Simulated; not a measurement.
# CH₃Cl₂F₂MoN: single points with varied inputs

How do the results and run time of CH₃Cl₂F₂MoN respond when the settings are drawn wide?

Program: an electronic-structure code, Gaussian basis. Level of theory: the settings change from run to run. These are calculated values, not measurements.

**1. The molecule**

The structure was relaxed beforehand with PBE0-D4 in a triple-zeta def2 set. Mo takes a core potential in def2 sets; no spin-orbit term is included.

SMILES `C[N]=[Mo]([F])([F])([Cl])[Cl]`, 10 atoms, charge 0, spin multiplicity 1.

Atoms are counted from 1 here; the program's logs count them from 0.

Bond lengths: C1–N2 1.411 Å, C1–H8 1.094 Å, C1–H9 1.094 Å, C1–H10 1.093 Å, N2–Mo3 1.670 Å, Mo3–F4 1.858 Å, Mo3–F5 1.858 Å, Mo3–Cl6 2.289 Å, Mo3–Cl7 2.289 Å. Angles: N2–C1–H8 109.3°, N2–C1–H9 109.3°, N2–C1–H10 109.8°, H8–C1–H9 109.4°, H8–C1–H10 109.5°, H9–C1–H10 109.5°, C1–N2–Mo3 177.0°, N2–Mo3–F4 105.0°, N2–Mo3–F5 105.0°, N2–Mo3–Cl6 101.6°, N2–Mo3–Cl7 101.6°, F4–Mo3–F5 84.5°, F4–Mo3–Cl6 86.8°, F4–Mo3–Cl7 153.3°, F5–Mo3–Cl6 153.3°, F5–Mo3–Cl7 86.8°, Cl6–Mo3–Cl7 89.8°.

Coordinates:

```xyz
10
CH3Cl2F2MoN
C     0.3739   -1.7259    0.0439
N     0.0346   -0.3604   -0.0616
Mo   -0.3215    1.2708   -0.1150
F    -2.1435    1.3545   -0.4714
F    -0.1304    1.7469   -1.9012
Cl   -0.8603    1.6950    2.0685
Cl    1.7416    2.2026    0.2209
H     1.4618   -1.8328    0.0014
H     0.0066   -2.1177    0.9969
H    -0.0798   -2.2844   -0.7793
```

**2. HF/cc-pVTZ-DK**

This run has high accuracy.

The input, in.yaml:

```yaml
crystal:
  periodic: [false, false, false]
  atoms:
    - {symbol: C, position_ang: [0.373923, -1.725850, 0.043861]}
    - {symbol: N, position_ang: [0.034605, -0.360365, -0.061580]}
    - {symbol: Mo, position_ang: [-0.321505, 1.270824, -0.114962]}
    - {symbol: F, position_ang: [-2.143522, 1.354505, -0.471363]}
    - {symbol: F, position_ang: [-0.130412, 1.746938, -1.901183]}
    - {symbol: Cl, position_ang: [-0.860284, 1.695024, 2.068475]}
    - {symbol: Cl, position_ang: [1.741626, 2.202629, 0.220939]}
    - {symbol: H, position_ang: [1.461808, -1.832845, 0.001389]}
    - {symbol: H, position_ang: [0.006568, -2.117684, 0.996860]}
    - {symbol: H, position_ang: [-0.079808, -2.284377, -0.779336]}
basis:
  gaussian: {orbitals: cc-pVTZ-DK}
hamiltonian: {xc: {name: HF}}
accuracy: high
output: {forces: true}
```

Started as:

```console
$ dft run in.yaml --threads 4 --pin off --events-out ev --progress --plain --max-ram 11315MiB
```

Standard output (excerpt; [...] marks lines left out):

```text
Functional definition: HF
  name "HF"
  cite "Fock, Z. Phys. 61, 126 (1930) doi:10.1007/BF01340294"
  parent pbe
[...]
5362 factors; integrals over basis functions are off by at most 1.8e-8 eV
[...]
mean field -143168.79693645 eV, -5261.3562441186 hartree, gradient 2.0e-8 eV, S^2 0.000000; 0 other end points of the search recorded, 0 dependent functions left out
[...]
reference -143168.79693645 eV, -5261.3562441186 hartree; 55, 55 occupied and 252, 252 virtual orbitals, 5362 factors
Total energy: -143168.79693645 eV, -5261.3562441186 hartree
Relativity: scalar
Atom 0 at     0.373923    -1.725850     0.043861 Å, force     0.280109    -1.046816     0.105856 eV/Å
Atom 1 at     0.034605    -0.360365    -0.061580 Å, force    -0.775639     3.247286    -0.197323 eV/Å
Atom 2 at    -0.321505     1.270824    -0.114962 Å, force     0.007726    -3.067615    -0.834617 eV/Å
Atom 3 at    -2.143522     1.354505    -0.471363 Å, force     0.498254     0.048176     0.092728 eV/Å
Atom 4 at    -0.130412     1.746938    -1.901183 Å, force    -0.074348    -0.063262     0.500342 eV/Å
Atom 5 at    -0.860284     1.695024     2.068475 Å, force    -0.122496     0.143297     0.344629 eV/Å
Atom 6 at     1.741626     2.202629     0.220939 Å, force     0.316927     0.228786     0.032083 eV/Å
Atom 7 at     1.461808    -1.832845     0.001389 Å, force    -0.409529     0.073735     0.013180 eV/Å
Atom 8 at     0.006568    -2.117684     0.996860 Å, force     0.126929     0.178932    -0.353480 eV/Å
Atom 9 at    -0.079808    -2.284377    -0.779336 Å, force     0.152068     0.257482     0.296602 eV/Å
Dipole moment:     0.273818    -1.034333     0.102289 e Å
```

Run time: 58 s. Hardware: 4 threads of Arm Neoverse V2, shared host; peak memory 3.4 GiB.

Largest force 3.344 eV/Å, dipole 5.16 D.

**3. CAM-B3LYP/def2-mTZVP**

Set apart from the defaults: charge +1, multiplicity 2, atoms shaken by 0.15 Å, high accuracy, the search for lower states set to off.

The input, in.yaml:

```yaml
crystal:
  periodic: [false, false, false]
  atoms:
    - {symbol: C, position_ang: [0.471407, -1.886317, 0.106852]}
    - {symbol: N, position_ang: [0.063543, -0.164811, 0.099252]}
    - {symbol: Mo, position_ang: [-0.543499, 1.362123, -0.285445]}
    - {symbol: F, position_ang: [-2.332886, 1.413710, -0.636116]}
    - {symbol: F, position_ang: [-0.098326, 1.680118, -1.917307]}
    - {symbol: Cl, position_ang: [-0.834795, 1.775294, 2.225487]}
    - {symbol: Cl, position_ang: [1.831569, 2.117942, 0.308858]}
    - {symbol: H, position_ang: [1.527557, -1.802488, -0.033793]}
    - {symbol: H, position_ang: [0.091647, -2.229072, 1.031919]}
    - {symbol: H, position_ang: [-0.123242, -2.661746, -0.909639]}
basis:
  gaussian: {orbitals: def2-mTZVP}
total_charge: 1
magnetization: {spin_polarized: true, initial_magnetization: 1}
hamiltonian: {xc: {name: CAM-B3LYP}}
accuracy: high
scf: {lower_state_search: off}
```

Launched as before.

Standard output (excerpt; [...] marks lines left out):

```text
Functional definition: CAM-B3LYP
  name "CAM-B3LYP"
  cite "Yanai, Tew & Handy, Chem. Phys. Lett. 393, 51 (2004) doi:10.1016/j.cplett.2004.06.011"
  cite "Iikura, Tsuneda, Yanai & Hirao, J. Chem. Phys. 115, 3540 (2001) doi:10.1063/1.1383587"
  cite "Becke, Phys. Rev. A 38, 3098 (1988) doi:10.1103/PhysRevA.38.3098"
  cite "Lee, Yang & Parr, Phys. Rev. B 37, 785 (1988) doi:10.1103/PhysRevB.37.785"
  cite "Vosko, Wilk & Nusair, Can. J. Phys. 58, 1200 (1980) doi:10.1139/p80-159"
[...]
  # Exact exchange under (alpha + beta erf(omega r))/r, Becke's under what is left of 1/r.
[...]
3269 factors; integrals over basis functions are off by at most 1.2e-8 eV
659 factors; integrals over basis functions are off by at most 2.0e-9 eV
[...]
mean field -34902.54465486 eV, -1282.6448582717 hartree, gradient 5.6e-8 eV, S^2 0.788856; 0 other end points of the search recorded, 0 dependent functions left out
reference -34902.54468163 eV, -1282.6448592554 hartree; 41, 40 occupied and 121, 122 virtual orbitals, 3269 factors
Total energy: -34902.54468163 eV, -1282.6448592554 hartree
Checks for a lower state left out: stability, starts, cluster_reference, orbital_swaps, neighbouring_geometries, increment
```

It took 30 s on 4 threads of Arm Neoverse V2, shared host; peak memory 1.1 GiB.

⟨S²⟩ 0.789.

**4. B3LYP5/def2-mTZVPP**

Set apart from the defaults: coordinates scaled by 1.25, high accuracy, the search for lower states set to full.

The input, in.yaml:

```yaml
crystal:
  periodic: [false, false, false]
  atoms:
    - {symbol: C, position_ang: [0.467404, -2.157313, 0.054827]}
    - {symbol: N, position_ang: [0.043257, -0.450456, -0.076975]}
    - {symbol: Mo, position_ang: [-0.401882, 1.588530, -0.143702]}
    - {symbol: F, position_ang: [-2.679403, 1.693131, -0.589204]}
    - {symbol: F, position_ang: [-0.163015, 2.183672, -2.376479]}
    - {symbol: Cl, position_ang: [-1.075355, 2.118780, 2.585594]}
    - {symbol: Cl, position_ang: [2.177032, 2.753287, 0.276174]}
    - {symbol: H, position_ang: [1.827260, -2.291056, 0.001737]}
    - {symbol: H, position_ang: [0.008211, -2.647105, 1.246075]}
    - {symbol: H, position_ang: [-0.099760, -2.855472, -0.974171]}
basis:
  gaussian: {orbitals: def2-mTZVPP}
hamiltonian: {xc: {name: B3LYP5}}
accuracy: high
scf: {lower_state_search: full}
output: {forces: true}
```

Launched as before.

Standard output (excerpt; [...] marks lines left out):

```text
Functional definition: B3LYP5
  name "B3LYP5"
  cite "Stephens, Devlin, Chabalowski & Frisch, J. Phys. Chem. 98, 11623 (1994) doi:10.1021/j100096a001"
  cite "Becke, Phys. Rev. A 38, 3098 (1988) doi:10.1103/PhysRevA.38.3098"
  cite "Lee, Yang & Parr, Phys. Rev. B 37, 785 (1988) doi:10.1103/PhysRevB.37.785"
  cite "Vosko, Wilk & Nusair, Can. J. Phys. 58, 1200 (1980) doi:10.1139/p80-159"
[...]
3870 factors; integrals over basis functions are off by at most 1.8e-7 eV
[...]
mean field -34901.72875642 eV, -1282.6148745571 hartree, gradient 2.1e-8 eV, S^2 0.000000; 3 other end points of the search recorded, 0 dependent functions left out
[...]
reference -34901.72881353 eV, -1282.6148766556 hartree; 41, 41 occupied and 152, 152 virtual orbitals, 3870 factors
Total energy: -34901.72881353 eV, -1282.6148766556 hartree
Atom 0 at     0.467404    -2.157313     0.054827 Å, force     0.275743    -0.958068     0.127638 eV/Å
Atom 1 at     0.043257    -0.450456    -0.076975 Å, force    -0.653469     3.653992     0.091269 eV/Å
Atom 2 at    -0.401882     1.588530    -0.143702 Å, force    -0.128048    -5.158452    -1.595960 eV/Å
Atom 3 at    -2.679403     1.693131    -0.589204 Å, force     4.236772    -0.197544     0.909907 eV/Å
Atom 4 at    -0.163015     2.183672    -2.376479 Å, force    -0.368840    -1.095327     4.181151 eV/Å
Atom 5 at    -1.075355     2.118780     2.585594 Å, force     0.748257    -0.552073    -2.858614 eV/Å
Atom 6 at     2.177032     2.753287     0.276174 Å, force    -2.714698    -1.227724    -0.399717 eV/Å
Atom 7 at     1.827260    -2.291056     0.001737 Å, force    -4.542054     0.836736     0.139195 eV/Å
Atom 8 at     0.008211    -2.647105     1.246075 Å, force     1.397677     1.999406    -3.924099 eV/Å
Atom 9 at    -0.099760    -2.855472    -0.974171 Å, force     1.748660     2.699054     3.329231 eV/Å
Dipole moment:     0.522833    -1.634718     0.288546 e Å
```

Wall time 27 s (4 threads of Arm Neoverse V2, shared host); peak memory 1.2 GiB.

Largest force 5.401 eV/Å, dipole 8.36 D.

**5. BLYP/def2-mTZVPP**

This run has D4 dispersion.

The input, in.yaml:

```yaml
crystal:
  periodic: [false, false, false]
  atoms:
    - {symbol: C, position_ang: [0.373923, -1.725850, 0.043861]}
    - {symbol: N, position_ang: [0.034605, -0.360365, -0.061580]}
    - {symbol: Mo, position_ang: [-0.321505, 1.270824, -0.114962]}
    - {symbol: F, position_ang: [-2.143522, 1.354505, -0.471363]}
    - {symbol: F, position_ang: [-0.130412, 1.746938, -1.901183]}
    - {symbol: Cl, position_ang: [-0.860284, 1.695024, 2.068475]}
    - {symbol: Cl, position_ang: [1.741626, 2.202629, 0.220939]}
    - {symbol: H, position_ang: [1.461808, -1.832845, 0.001389]}
    - {symbol: H, position_ang: [0.006568, -2.117684, 0.996860]}
    - {symbol: H, position_ang: [-0.079808, -2.284377, -0.779336]}
basis:
  gaussian: {orbitals: def2-mTZVPP}
hamiltonian: {xc: {name: BLYP}, dispersion: d4}
output: {forces: true}
```

The command is unchanged.

Standard output (excerpt; [...] marks lines left out):

```text
Functional definition: BLYP
  name "BLYP"
  cite "Becke, Phys. Rev. A 38, 3098 (1988) doi:10.1103/PhysRevA.38.3098"
  cite "Lee, Yang & Parr, Phys. Rev. B 37, 785 (1988) doi:10.1103/PhysRevB.37.785"
[...]
1635 factors; their error is unknown
[...]
mean field -34918.47533875 eV, -1283.2303001063 hartree, gradient 6.1e-6 eV, S^2 0.000000; 0 other end points of the search recorded, 0 dependent functions left out
[...]
reference -34918.47577911 eV, -1283.2303162894 hartree; 41, 41 occupied and 152, 152 virtual orbitals, 1635 factors
Total energy: -34919.17213595 eV, -1283.2559069311 hartree
Atom 0 at     0.373923    -1.725850     0.043861 Å, force     0.062962    -0.225954     0.024982 eV/Å
Atom 1 at     0.034605    -0.360365    -0.061580 Å, force     0.432594    -2.193121     0.008330 eV/Å
Atom 2 at    -0.321505     1.270824    -0.114962 Å, force     0.146835     1.702630     0.671961 eV/Å
Atom 3 at    -2.143522     1.354505    -0.471363 Å, force    -1.618040     0.055771    -0.329737 eV/Å
Atom 4 at    -0.130412     1.746938    -1.901183 Å, force     0.162423     0.402839    -1.593526 eV/Å
Atom 5 at    -0.860284     1.695024     2.068475 Å, force    -0.282171     0.187521     1.050114 eV/Å
Atom 6 at     1.741626     2.202629     0.220939 Å, force     1.002801     0.437946     0.137253 eV/Å
Atom 7 at     1.461808    -1.832845     0.001389 Å, force     0.240610    -0.070543    -0.005653 eV/Å
Atom 8 at     0.006568    -2.117684     0.996860 Å, force    -0.065526    -0.130678     0.204136 eV/Å
Atom 9 at    -0.079808    -2.284377    -0.779336 Å, force    -0.082487    -0.166410    -0.167860 eV/Å
Dipole moment:     0.221825    -0.908214     0.063619 e Å
```

Wall time 3.4 s (4 threads of Arm Neoverse V2, shared host); peak memory 0.3 GiB.

Largest force 2.235 eV/Å, dipole 4.50 D.

[end of part 1 of 2]
